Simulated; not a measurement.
# In2Ni3S2: a trial structure relaxed, part 2 of 2

Where does In2Ni3S2 go from the start given, structure listed in a database for this formula (R-3m, No. 166)?

DFT PBE, scalar-relativistic, plane waves, PAW. Earlier steps stand in the parts before.

## 3. Full relaxation

input.yaml

```yaml
crystal:
  lattice:
    - [2.6888421947, 1.5524037649, 4.4940345138]
    - [-2.6888421947, 1.5524037649, 4.4940345138]
    - [0.0, -3.1048075299, 4.4940345138]
  atoms:
    - { symbol: In, position: [0.5, 0.5, 0.5] }
    - { symbol: In, position: [0.0, 0.0, 0.0] }
    - { symbol: Ni, position: [0.5, 0.0, 0.0] }
    - { symbol: Ni, position: [0.0, 0.5, 0.0] }
    - { symbol: Ni, position: [0.0, 0.0, 0.5] }
    - { symbol: S, position: [0.72308081, 0.72308081, 0.72308081] }
    - { symbol: S, position: [0.27691919, 0.27691919, 0.27691919] }
basis:
  ecutwfc: 420
kpoints:
  mp_grid: { grid: [12, 12, 12] }
hamiltonian:
  xc: pbe
scf:
  occupations: { method: gaussian, width: 0.1 }
output:
  forces: true
  stress: true
  eigenvalues: true
relax:
  adjacent_minimum: "off"
  f_tol: 0.01
  max_steps: 80
  cell: { stress_tol: 0.05 }
```

Run with:

```sh
$ dft run input.yaml --threads 1 --pin off --max-ram 2560MiB --backend cpu --events-out ev --progress --plain --runs-dir out
```

Standard output:

```text
Warning: RAYON_NUM_THREADS=1 ignored (pool sized by the plan → 1); use --threads N
Engine: dft, aarch64-unknown-linux-gnu
Pseudopotentials: kind: paw
Pseudopotential: In, paw, valence charge 13, recommended cutoff 420 eV (normal), In.paw
Pseudopotential: Ni, paw, valence charge 18, recommended cutoff 420 eV (normal), Ni.paw
Pseudopotential: S, paw, valence charge 6, recommended cutoff 420 eV (normal), S.paw
Functional definition: PBE
  parameter kappa = 0.804
  parameter beta = 0.06672455060314922
  exchange = pbe_x(kappa = kappa, mu = beta*pi^2/3)
  correlation = pbe_c(beta = beta)
Crystal: 7 atoms, lattice volume = 112.553 Å³
Basis set: ecut = 420 eV, 2163 PW (Γ), exchange–correlation on 80×80×80 points (8 copies of the dense FFT grid, shifted against one another)
Bands: 56, of which v1, the nominal top of the filled ones, is band 46 counted from 1 (45 counted from 0)
Symmetry: 12 space group operations
Space group: R-3m (ITA 166), of the structure as read, at distance tolerance 4.8e-5 Å
k-points: 189 of 1728
Non-local potential: In, projectors of the file, l = 0: 2, l = 1: 2, l = 2: 2, l = 3: 2
Non-local potential: Ni, projectors of the file, l = 0: 3, l = 1: 2, l = 2: 3, l = 3: 1
Non-local potential: S, projectors of the file, l = 0: 2, l = 1: 2, l = 2: 2
PAW form: soft (Blöchl's): semilocal exchange-correlation on the pseudo side does not see the compensation charge
PAW one-centre angular grid: In, 590 points (default); XC on 64 Gauss nodes
PAW one-centre angular grid: Ni, 590 points (default); XC on 64 Gauss nodes
PAW one-centre angular grid: S, 110 points (default); XC on 64 Gauss nodes
Initial density: superposition of atomic densities (neutral atoms: chi_scale 0, normalization atom), corrected by the library's trained network
Initial wavefunctions: pseudopotential atomic-orbital guess
Functional: x = pbe(κ = 0.804, μ = 0.2195149727645171), c = pbe(β = 0.06672455060314922)
SCF iter   1: F=—  HF=-30521.848712 eV  |F-HF|=—  |Δ(HF+E_count)|=         —  Δρ=6.89e-3  dr2=2.53e-2  ethr=1.77e-3  ⟨swp⟩=6.2  Hψ=40055  notcnv=0  defer=149
preconditioner: auto → Kerker (q_TF=auto, 2.638 Å⁻¹)  [metal: Δε(μ)=0.009 eV  Ē_g=10.914 eV  σ=0.100 eV  W_gap=0.05  n_scr=26 (ndim 8)  ℏωp=28.9 eV  f_vac=0.000  D(μ)=3.51/eV (n_scr^D=26)]
SCF iter   2: F=—  HF=-30521.841797 eV  |F-HF|=—  |Δ(HF+E_count)|=   6.91e-3  Δρ=2.67e-3  dr2=6.38e-3  ethr=2.75e-5  ⟨swp⟩=2.0  Hψ=15173  notcnv=0  defer=180
SCF iter   3: F=—  HF=-30521.840603 eV  |F-HF|=—  |Δ(HF+E_count)|=   1.19e-3  Δρ=5.33e-4  dr2=7.14e-4  ethr=6.93e-6  ⟨swp⟩=1.5  Hψ=12175  notcnv=0  defer=180
SCF iter   4: F=—  HF=-30521.840420 eV  |F-HF|=—  |Δ(HF+E_count)|=   1.83e-4  Δρ=1.63e-4  dr2=7.74e-5  ethr=7.76e-7  ⟨swp⟩=2.0  Hψ=14470  notcnv=0  defer=180
SCF iter   5: F=—  HF=-30521.840405 eV  |F-HF|=—  |Δ(HF+E_count)|=   1.54e-5  Δρ=9.46e-5  dr2=9.92e-6  ethr=8.41e-8  ⟨swp⟩=2.0  Hψ=14637  notcnv=0  defer=180
SCF iter   6: F=—  HF=-30521.840404 eV  |F-HF|=—  |Δ(HF+E_count)|=   1.15e-6  Δρ=5.27e-5  dr2=2.03e-6  ethr=1.08e-8  ⟨swp⟩=2.2  Hψ=16983  notcnv=0  defer=180
SCF iter   7: F=—  HF=-30521.840404 eV  |F-HF|=—  |Δ(HF+E_count)|=   1.63e-7  Δρ=1.17e-5  dr2=2.09e-7  ethr=2.21e-9  ⟨swp⟩=2.0  Hψ=12393  notcnv=0  defer=180
SCF iter   8: F=-30521.840404 eV  HF=-30521.840404 eV  |F-HF|=1.19e-8  |Δ(HF+E_count)|=   6.26e-9  Δρ=3.26e-6  dr2=2.52e-8  ethr=1.09e-10  ⟨swp⟩=9.4  Hψ=46151  notcnv=0
SCF 1 converged in 8 iterations: F = -30521.840404 eV  dr2 = 2.52e-8
relax step   1: F+E_penalty+E_count = -30521.84040371 eV  Δ(F+E_penalty+E_count) = +0.000e0 eV  max|allowed force component| = 3.228e-1 eV/Å  Δτ_max = 0.0000 Å  P = +3.425 GPa  Ω = 112.553 Å³  (8 SCF iters, dr2 threshold 1.00e-7 eV, accepted)
Crystal: 7 atoms, lattice volume = 117.102 Å³
Basis set: ecut = 420 eV, 2283 PW (Γ), exchange–correlation on 80×80×80 points (8 copies of the dense FFT grid, shifted against one another)
Initial density: handed on by an earlier stage of this run
Initial wavefunctions: those handed on with the density
iter 1 solved again at ethr=8.44e-5 eV; its pass at ethr=3.10e-3 eV (dr2=7.77e-2 eV) is discarded
SCF iter   1: F=—  HF=-30521.882960 eV  |F-HF|=—  |Δ(HF+E_count)|=         —  Δρ=6.26e-3  dr2=7.63e-2  ethr=8.44e-5  ⟨swp⟩=2.0  Hψ=49362  notcnv=0
preconditioner: auto → Kerker (q_TF=auto, 2.621 Å⁻¹)  [metal: Δε(μ)=0.007 eV  Ē_g=10.711 eV  σ=0.100 eV  W_gap=0.04  n_scr=26 (ndim 8)  ℏωp=28.3 eV  f_vac=0.000  D(μ)=3.82/eV (n_scr^D=26)]
SCF iter   2: F=—  HF=-30521.876174 eV  |F-HF|=—  |Δ(HF+E_count)|=   6.79e-3  Δρ=2.98e-3  dr2=2.65e-2  ethr=8.30e-5  ⟨swp⟩=1.0  Hψ=10584  notcnv=0
SCF iter   3: F=—  HF=-30521.871537 eV  |F-HF|=—  |Δ(HF+E_count)|=   4.64e-3  Δρ=1.28e-3  dr2=3.49e-3  ethr=2.88e-5  ⟨swp⟩=1.8  Hψ=11106  notcnv=0
SCF iter   4: F=—  HF=-30521.871069 eV  |F-HF|=—  |Δ(HF+E_count)|=   4.68e-4  Δρ=4.74e-4  dr2=2.82e-4  ethr=3.79e-6  ⟨swp⟩=2.1  Hψ=15587  notcnv=0
SCF iter   5: F=—  HF=-30521.871042 eV  |F-HF|=—  |Δ(HF+E_count)|=   2.70e-5  Δρ=1.21e-4  dr2=2.41e-5  ethr=3.06e-7  ⟨swp⟩=2.0  Hψ=17699  notcnv=0
SCF iter   6: F=—  HF=-30521.871043 eV  |F-HF|=—  |Δ(HF+E_count)|=   9.46e-7  Δρ=4.33e-5  dr2=2.24e-6  ethr=2.62e-8  ⟨swp⟩=2.1  Hψ=17338  notcnv=0
SCF iter   7: F=-30521.871043 eV  HF=-30521.871043 eV  |F-HF|=8.02e-8  |Δ(HF+E_count)|=   2.29e-7  Δρ=1.19e-5  dr2=1.95e-7  ethr=7.61e-10  ⟨swp⟩=6.2  Hψ=47324  notcnv=0
SCF 2 converged in 7 iterations: F = -30521.871043 eV  dr2 = 1.95e-7
relax step   2: F+E_penalty+E_count = -30521.87104303 eV  Δ(F+E_penalty+E_count) = -3.064e-2 eV  max|allowed force component| = 2.503e-1 eV/Å  Δτ_max = 0.0299 Å  P = +0.180 GPa  Ω = 117.102 Å³  energy of the carried Pulay correction = -1.471e-3 eV  (7 SCF iters, dr2 threshold 7.00e-7 eV, accepted)
Crystal: 7 atoms, lattice volume = 116.501 Å³
Basis set: ecut = 420 eV, 2271 PW (Γ), exchange–correlation on 80×80×80 points (8 copies of the dense FFT grid, shifted against one another)
iter 1 solved again at ethr=4.12e-6 eV; its pass at ethr=3.10e-3 eV (dr2=3.79e-3 eV) is discarded
SCF iter   1: F=—  HF=-30521.877268 eV  |F-HF|=—  |Δ(HF+E_count)|=         —  Δρ=1.99e-3  dr2=4.24e-3  ethr=4.12e-6  ⟨swp⟩=2.0  Hψ=46521  notcnv=0
preconditioner: auto → Kerker (q_TF=auto, 2.623 Å⁻¹)  [metal: Δε(μ)=0.005 eV  Ē_g=10.729 eV  σ=0.100 eV  W_gap=0.03  n_scr=26 (ndim 8)  ℏωp=28.4 eV  f_vac=0.000  D(μ)=3.67/eV (n_scr^D=26)]
SCF iter   2: F=—  HF=-30521.876884 eV  |F-HF|=—  |Δ(HF+E_count)|=   3.84e-4  Δρ=8.36e-4  dr2=1.02e-3  ethr=4.12e-6  ⟨swp⟩=1.0  Hψ=10584  notcnv=0
SCF iter   3: F=—  HF=-30521.876726 eV  |F-HF|=—  |Δ(HF+E_count)|=   1.58e-4  Δρ=3.55e-4  dr2=1.80e-4  ethr=1.11e-6  ⟨swp⟩=1.2  Hψ=10641  notcnv=0
SCF iter   4: F=—  HF=-30521.876712 eV  |F-HF|=—  |Δ(HF+E_count)|=   1.42e-5  Δρ=1.10e-4  dr2=1.85e-5  ethr=1.96e-7  ⟨swp⟩=2.0  Hψ=12711  notcnv=0
SCF iter   5: F=—  HF=-30521.876708 eV  |F-HF|=—  |Δ(HF+E_count)|=   4.59e-6  Δρ=4.24e-5  dr2=2.28e-6  ethr=2.01e-8  ⟨swp⟩=2.0  Hψ=18101  notcnv=0
SCF iter   6: F=-30521.876707 eV  HF=-30521.876707 eV  |F-HF|=1.58e-7  |Δ(HF+E_count)|=   2.56e-7  Δρ=1.40e-5  dr2=3.26e-7  ethr=7.61e-10  ⟨swp⟩=6.1  Hψ=46838  notcnv=0
SCF 3 converged in 6 iterations: F = -30521.876707 eV  dr2 = 3.26e-7
relax step   3: F+E_penalty+E_count = -30521.87670729 eV  Δ(F+E_penalty+E_count) = -5.664e-3 eV  max|allowed force component| = 1.015e-2 eV/Å  Δτ_max = 0.0204 Å  P = -0.016 GPa  Ω = 116.501 Å³  energy of the carried Pulay correction = -1.280e-3 eV  (6 SCF iters, dr2 threshold 7.00e-7 eV, accepted)
Crystal: 7 atoms, lattice volume = 116.434 Å³
iter 1 solved again at ethr=3.24e-8 eV; its pass at ethr=3.10e-3 eV (dr2=2.98e-5 eV) is discarded
SCF iter   1: F=—  HF=-30521.876744 eV  |F-HF|=—  |Δ(HF+E_count)|=         —  Δρ=1.58e-4  dr2=3.40e-5  ethr=3.24e-8  ⟨swp⟩=2.0  Hψ=43310  notcnv=0
preconditioner: auto → Kerker (q_TF=auto, 2.623 Å⁻¹)  [metal: Δε(μ)=0.001 eV  Ē_g=10.729 eV  σ=0.100 eV  W_gap=0.01  n_scr=26 (ndim 8)  ℏωp=28.4 eV  f_vac=0.000  D(μ)=3.70/eV (n_scr^D=26)]
SCF iter   2: F=—  HF=-30521.876758 eV  |F-HF|=—  |Δ(HF+E_count)|=   1.33e-5  Δρ=6.63e-5  dr2=9.47e-6  ethr=3.24e-8  ⟨swp⟩=1.0  Hψ=10584  notcnv=0
SCF iter   3: F=—  HF=-30521.876751 eV  |F-HF|=—  |Δ(HF+E_count)|=   6.60e-6  Δρ=3.11e-5  dr2=1.79e-6  ethr=1.03e-8  ⟨swp⟩=1.3  Hψ=10679  notcnv=0
SCF iter   4: F=—  HF=-30521.876750 eV  |F-HF|=—  |Δ(HF+E_count)|=   8.50e-7  Δρ=1.18e-5  dr2=1.86e-7  ethr=1.94e-9  ⟨swp⟩=2.1  Hψ=12194  notcnv=0
SCF iter   5: F=—  HF=-30521.876750 eV  |F-HF|=—  |Δ(HF+E_count)|=   3.41e-8  Δρ=4.02e-6  dr2=1.76e-8  ethr=2.03e-10  ⟨swp⟩=2.0  Hψ=15295  notcnv=0
SCF iter   6: F=-30521.876750 eV  HF=-30521.876750 eV  |F-HF|=4.00e-10  |Δ(HF+E_count)|=   1.09e-9  Δρ=1.05e-6  dr2=1.49e-9  ethr=7.00e-12  ⟨swp⟩=4.0  Hψ=37550  notcnv=0
SCF 4 converged in 6 iterations: F = -30521.876750 eV  dr2 = 1.49e-9
relax step   4: F+E_penalty+E_count = -30521.87675033 eV  Δ(F+E_penalty+E_count) = -4.304e-5 eV  max|allowed force component| = 9.934e-4 eV/Å  Δτ_max = 0.0013 Å  P = -0.001 GPa  Ω = 116.434 Å³  energy of the carried Pulay correction = -1.259e-3 eV  (6 SCF iters, dr2 threshold 6.44e-9 eV, accepted)
Initial wavefunctions: pseudopotential atomic-orbital guess (no wavefunctions were taken with the density)
iter 1 solved again at ethr=3.91e-7 eV; its pass at ethr=3.10e-3 eV (dr2=3.60e-4 eV) is discarded
SCF iter   1: F=—  HF=-30521.875200 eV  |F-HF|=—  |Δ(HF+E_count)|=         —  Δρ=6.14e-4  dr2=9.97e-6  ethr=3.91e-7  ⟨swp⟩=3.0  Hψ=64270  notcnv=0
SCF iter   2: F=—  HF=-30521.877207 eV  |F-HF|=—  |Δ(HF+E_count)|=   2.01e-3  Δρ=3.12e-4  dr2=2.59e-6  ethr=1.08e-8  ⟨swp⟩=2.0  Hψ=16731  notcnv=0
SCF iter   3: F=—  HF=-30521.877898 eV  |F-HF|=—  |Δ(HF+E_count)|=   6.91e-4  Δρ=9.94e-6  dr2=8.89e-9  ethr=2.81e-9  ⟨swp⟩=2.2  Hψ=12235  notcnv=0
SCF iter   4: F=—  HF=-30521.877899 eV  |F-HF|=—  |Δ(HF+E_count)|=   6.33e-7  Δρ=1.11e-6  dr2=1.83e-9  ethr=9.67e-12  ⟨swp⟩=2.2  Hψ=17405  notcnv=0
SCF iter   5: F=—  HF=-30521.877899 eV  |F-HF|=—  |Δ(HF+E_count)|=  9.09e-11  Δρ=4.02e-7  dr2=1.66e-10  ethr=1.99e-12  ⟨swp⟩=2.0  Hψ=17005  notcnv=0
SCF iter   6: F=-30521.877899 eV  HF=-30521.877899 eV  |F-HF|=5.09e-11  |Δ(HF+E_count)|=  1.46e-10  Δρ=3.26e-7  dr2=6.92e-11  ethr=1.00e-12  ⟨swp⟩=4.3  Hψ=38608  notcnv=0
SCF 5 converged in 6 iterations: F = -30521.877899 eV  dr2 = 6.92e-11
relax step   5: F+E_penalty+E_count = -30521.87789879 eV  Δ(F+E_penalty+E_count) = -1.148e-3 eV  max|allowed force component| = 1.251e-3 eV/Å  Δτ_max = 0.0000 Å  P = -0.008 GPa  Ω = 116.434 Å³  stress off target by 1.44e-2 GPa  SCF on the basis re-selected at this cell (its energy is not comparable with the rows above)  (6 SCF iters)
basis re-selected at this cell: Δ(F+E_penalty+E_count) = -1.148e-3 eV, ΔP = -0.008 GPa vs the last step (what re-selecting the basis moved, of the pressure what is left beyond the Pulay correction that the steps carried, after the strain that the cell walked since its last selection, with what the two solves' SCF thresholds leave and, on support functions, any second-order correction that the steps lacked; it is no measure of the basis error at this ecutwfc). This SCF's stress stands 1.44e-2 GPa from its target on what of the cell is left free (relax.cell.stress_tol is 5.00e-2 GPa) and its largest allowed force component is 1.25e-3 eV/Å (relax.f_tol is 1.00e-2 eV/Å): within both
SCF converged after 6 iterations
Free energy (F): -30521.877899 eV
Harris-Foulkes:  -30521.877899 eV  (|F-HF|=5.09e-11)
Internal energy: -30521.859375 eV  (E = F + TS)
E sigma→0 (E₀):  -30521.868637 eV
Entropy (-TS):   -0.018524 eV (-2.646 meV/atom)
Fermi energy:    12.212168 eV
--- Per-component energies (eV) ---
  E_band       = -1119.598278
  E_kinetic    = 1553.195243
  E_local      = -17000.283448  (includes V_loc(G=0)·N_el)
  E_nonlocal   = 2708.559767
  E_hartree    = 7266.162778
  E_xc         = -880.336791
  E_vxc        = -703.069331  (∫ρ·V_xc dr)
  E_paw        = -14409.154869  (= ΣΔE_a)
  E_vpaw       = -2210.326520  (= ΣTr[D̂ρ^β])
  E_aug_tail   = 0.001607  (compensation charges beyond the density's cutoff)
  E_ewald      = -9760.003662
  E_smearing   = -0.018524  (= −TS)
  E_closure    = 0.000000  (closes the sum)
  Σ components = -30521.877899   (vs F -30521.877899, Δ=0.00e0)
--- Forces (eV/Å), atoms counted from 1 ---
  atom   1  In    -0.00000000     0.00000000    -0.00000000
  atom   2  In     0.00000000    -0.00000000    -0.00000000
  atom   3  Ni    -0.00000000    -0.00000000     0.00000000
  atom   4  Ni     0.00000000     0.00000000     0.00000000
  atom   5  Ni    -0.00000000     0.00000000     0.00000000
  atom   6  S      0.00000000    -0.00000000     0.00125055
  atom   7  S      0.00000000     0.00000000    -0.00125055
  max |Σ_I F_I| component: 1.85e-17 eV/Å
--- Stress (GPa, compression-positive) ---
       -0.004937       0.000000      -0.000000
        0.000000      -0.004937       0.000000
       -0.000000       0.000000      -0.014448
  P = ⅓ Tr σ = -0.0081 GPa (-0.081 kbar)
--- Band table (eV; the first three rows and the last of 189) ---
  k-point 0: bands = ["-91.0461", "-91.0410", "-91.0410", "-51.8237", "-51.7936", "-51.7936", "-51.3093", "-51.2963", "-51.2963", "-51.2724", "-51.2724", "-51.2682", "-2.4774", "-2.3952", "-2.3952", "-2.3820", "-2.3820", "-2.3161", "-2.2841", "-2.2515", "-2.2515", "-2.1989", "-2.1989", "-0.9475", "5.3620", "6.3752", "6.5586", "6.5586", "7.6352", "8.1585", "8.6016", "8.6016", "9.5781", "9.5781", "10.0029", "10.2310", "10.2310", "10.4225", "10.5082", "10.5082", "10.7526", "10.7526", "10.7736", "10.9869", "10.9869", "11.5579", "11.9775", "11.9775", "12.6868", "12.7098", "16.0041", "16.0041", "16.9790", "16.9790", "17.3439", "20.7157"]
  k-point 1: bands = ["-91.0460", "-91.0411", "-91.0410", "-51.8233", "-51.7941", "-51.7936", "-51.3089", "-51.2962", "-51.2959", "-51.2730", "-51.2725", "-51.2685", "-2.4622", "-2.3998", "-2.3939", "-2.3795", "-2.3793", "-2.3051", "-2.2851", "-2.2516", "-2.2511", "-2.2011", "-2.2011", "-0.9602", "5.3501", "6.3691", "6.5400", "6.5716", "7.5857", "8.1190", "8.5161", "8.6173", "9.5725", "9.5827", "10.0023", "10.2036", "10.2586", "10.2797", "10.4581", "10.4891", "10.6837", "10.7672", "10.7802", "11.0489", "11.0890", "11.6267", "12.0412", "12.0923", "12.7673", "12.9332", "15.9810", "16.0503", "16.7864", "17.0957", "17.3872", "20.5566"]
  k-point 2: bands = ["-91.0458", "-91.0413", "-91.0410", "-51.8219", "-51.7953", "-51.7936", "-51.3077", "-51.2959", "-51.2946", "-51.2746", "-51.2731", "-51.2692", "-2.4329", "-2.4118", "-2.3904", "-2.3718", "-2.3717", "-2.2928", "-2.2799", "-2.2501", "-2.2247", "-2.2075", "-2.2074", "-1.0015", "5.3189", "6.3318", "6.4796", "6.6125", "7.5225", "8.0042", "8.2965", "8.6411", "9.5430", "9.5919", "9.8545", "10.0777", "10.2614", "10.3077", "10.3301", "10.5136", "10.6606", "10.7811", "10.8224", "11.0742", "11.2666", "11.7644", "12.2119", "12.2774", "12.9542", "13.6317", "15.9252", "16.1279", "16.3356", "17.3978", "17.5662", "20.1628"]
  k-point 188: bands = ["-91.0461", "-91.0410", "-91.0410", "-51.8237", "-51.7936", "-51.7936", "-51.3094", "-51.2963", "-51.2963", "-51.2724", "-51.2724", "-51.2682", "-2.4494", "-2.3861", "-2.3700", "-2.3700", "-2.3197", "-2.3197", "-2.2675", "-2.2675", "-2.2455", "-2.2455", "-1.5724", "-1.5515", "4.7215", "6.0617", "6.7626", "6.7626", "7.6851", "7.6851", "7.7772", "8.7067", "9.5101", "9.5230", "9.5230", "9.6521", "9.6521", "10.0308", "10.5170", "10.5170", "10.7590", "10.9627", "10.9627", "11.5569", "12.1317", "12.1317", "12.7195", "12.7195", "14.0883", "15.7645", "16.0014", "16.0014", "16.0288", "18.2625", "18.2625", "18.6374"]
--- Relaxed structure (4 steps of the walk, 4 accepted, 1 SCFs on fresh bases) ---
  F+E_penalty+E_count = -30521.87789879 eV   max|allowed force component| = 1.251e-3 eV/Å   (the final SCF, on the basis selected at the relaxed cell)
  cell:  # Å, volume = 116.4342 Å³
    - [2.7184224381705984, 1.5694819264320456, 4.5483711531674045]
    - [-2.7184224381705984, 1.5694819264320456, 4.5483711531674045]
    - [2.504230259791473e-34, -3.1389638529146957, 4.548371153149943]
  atoms:
    - { symbol: In, position: [0.49999999999999994, 0.49999999999999994, 0.5] }
    - { symbol: In, position: [-3.6762459013448583e-20, -3.6762459013448643e-20, -3.676245901227585e-20] }
    - { symbol: Ni, position: [0.5, 0.0, -2.7755575615628914e-17] }
    - { symbol: Ni, position: [0.0, 0.5, -2.7755575615628914e-17] }
    - { symbol: Ni, position: [-2.7755575615628914e-17, -2.7755575615628914e-17, 0.5] }
    - { symbol: S, position: [0.7236873282190487, 0.7236873282190487, 0.7236873282190487] }
    - { symbol: S, position: [0.2763126717809514, 0.2763126717809514, 0.2763126717809514] }
```

Run time: 7.1 min. Hardware: 1 thread of Arm Neoverse V1, shared host; peak memory 1 GiB.

Relaxation path:

```csv
step,E - E(step 1) (eV/cell),largest force component (eV/Å),pressure (GPa),volume (Å³)
1,0.0000,0.3228,3.43,112.55
2,-0.0306,0.2503,0.18,117.10
3,-0.0363,0.0101,-0.02,116.50
4,-0.0363,0.0010,0.00,116.43
5,-0.0375,0.0013,-0.01,116.43
```

Step 1 is the start. Step 5 repeats the geometry before it on a plane-wave basis chosen anew for that cell, so its energy need not be comparable with the rows above.

Lengths and angles in the start's conventional setting:

|  | before | after | change |
| --- | --- | --- | --- |
| a (Å) | 5.378 | 5.437 | +1.1 % |
| b (Å) | 5.378 | 5.437 | +1.1 % |
| c (Å) | 13.482 | 13.645 | +1.2 % |
| volume (Å³/atom) | 16.08 | 16.63 | +3.4 % |
| shortest distance (Å) | 2.149 | 2.168 | +0.9 % |
| space group (0.01 Å) | R-3m | R-3m | same |

Forces and stress were held to the start's 12 operations: a distortion of lower symmetry was not tested.

## 4. Changing settings: mixing.algorithm anderson, mixing.beta 0.7, mixing.ndim 4

input.yaml

```yaml
crystal:
  lattice:
    - [2.7184224382, 1.5694819264, 4.5483711532]
    - [-2.7184224382, 1.5694819264, 4.5483711532]
    - [0.0, -3.1389638529, 4.5483711531]
  atoms:
    - { symbol: In, position: [0.5, 0.5, 0.5] }
    - { symbol: In, position: [0.0, 0.0, 0.0] }
    - { symbol: Ni, position: [0.5, 0.0, 0.0] }
    - { symbol: Ni, position: [0.0, 0.5, 0.0] }
    - { symbol: Ni, position: [0.0, 0.0, 0.5] }
    - { symbol: S, position: [0.7236873282, 0.7236873282, 0.7236873282] }
    - { symbol: S, position: [0.2763126718, 0.2763126718, 0.2763126718] }
basis:
  ecutwfc: 420
kpoints:
  mp_grid: { grid: [12, 12, 12] }
hamiltonian:
  xc: pbe
scf:
  occupations: { method: gaussian, width: 0.1 }
  mixing: { algorithm: anderson, beta: 0.7, ndim: 4 }
output:
  forces: true
  eigenvalues: true
  stress: true
```

Run with:

```sh
$ dft run input.yaml --threads 1 --pin off --max-ram 2560MiB --backend cpu --events-out ev --progress --plain --runs-dir out
```

Standard output (excerpt; [...] marks lines left out):

```text
Warning: RAYON_NUM_THREADS=1 ignored (pool sized by the plan → 1); use --threads N
[...]
[... 5 set-up lines as earlier in the session ...]
[...]
Crystal: 7 atoms, lattice volume = 116.434 Å³
Basis set: ecut = 420 eV, 2271 PW (Γ), exchange–correlation on 80×80×80 points (8 copies of the dense FFT grid, shifted against one another)
Bands: 56, of which v1, the nominal top of the filled ones, is band 46 counted from 1 (45 counted from 0)
[... 1 set-up line as earlier in the session ...]
Space group: R-3m (ITA 166), of the structure as read, at distance tolerance 4.9e-5 Å
k-points: 189 of 1728
[...]
Free energy (F): -30521.877899 eV
[...]
E sigma→0 (E₀):  -30521.868637 eV
Entropy (-TS):   -0.018524 eV (-2.646 meV/atom)
Fermi energy:    12.212171 eV
[...]
--- Forces (eV/Å), atoms counted from 1 ---
  atom   1  In    -0.00000000     0.00000000     0.00000000
  atom   2  In    -0.00000000    -0.00000000     0.00000000
  atom   3  Ni    -0.00000000     0.00000000     0.00000000
  atom   4  Ni     0.00000000     0.00000000     0.00000000
  atom   5  Ni     0.00000000     0.00000000     0.00000000
  atom   6  S     -0.00000000    -0.00000000     0.00125766
  atom   7  S      0.00000000     0.00000000    -0.00125766
[...]
--- Stress (GPa, compression-positive) ---
       -0.004966       0.000000       0.000000
        0.000000      -0.004966       0.000000
       -0.000000       0.000000      -0.014477
  P = ⅓ Tr σ = -0.0081 GPa (-0.081 kbar)
--- Band table (eV; the first three rows and the last of 189) ---
[...]
```

Wall time 1.7 min (1 thread of Arm Neoverse V1, shared host); peak memory 0.98 GiB.

```
    run     ending  energy change  pressure (GPa)  gap (eV)  force (eV/Å)  cycles     time
 step 3  converged              0             0.0      0.00          0.00       -  7.1 min
variant  converged   0.0 meV/atom             0.0      0.00          0.00      11  1.7 min
```

With the changed mixing the energy agrees within 0.5 meV/atom.

## 5. Results

The summary covers parts 1 to 2. Changes of volume or cell count from the first structure of part 1.

Formation energies count from the elements, computed with the same settings in runs not shown here.

| quantity | value |
| --- | --- |
| cell (conventional) | a = 5.437 Å, b = 5.437 Å, c = 13.645 Å, α = 90.00°, β = 90.00°, γ = 120.00° |
| space group | R-3m (No. 166) |
| volume | 16.63 Å³/atom |
| gap on the mesh | none (metal) |
| formation energy from the elements | -0.414 eV/atom |

**Reading.** The space group stayed R-3m, and from the first guess the volume went from 16.08 to 16.63 Å³/atom. With -0.41 eV/atom it lies under the elements, which doesn't yet make it stable against other compounds of them. A spin-polarised run here lost its starting moments, which speaks against magnetism, though one start doesn't rule it out.
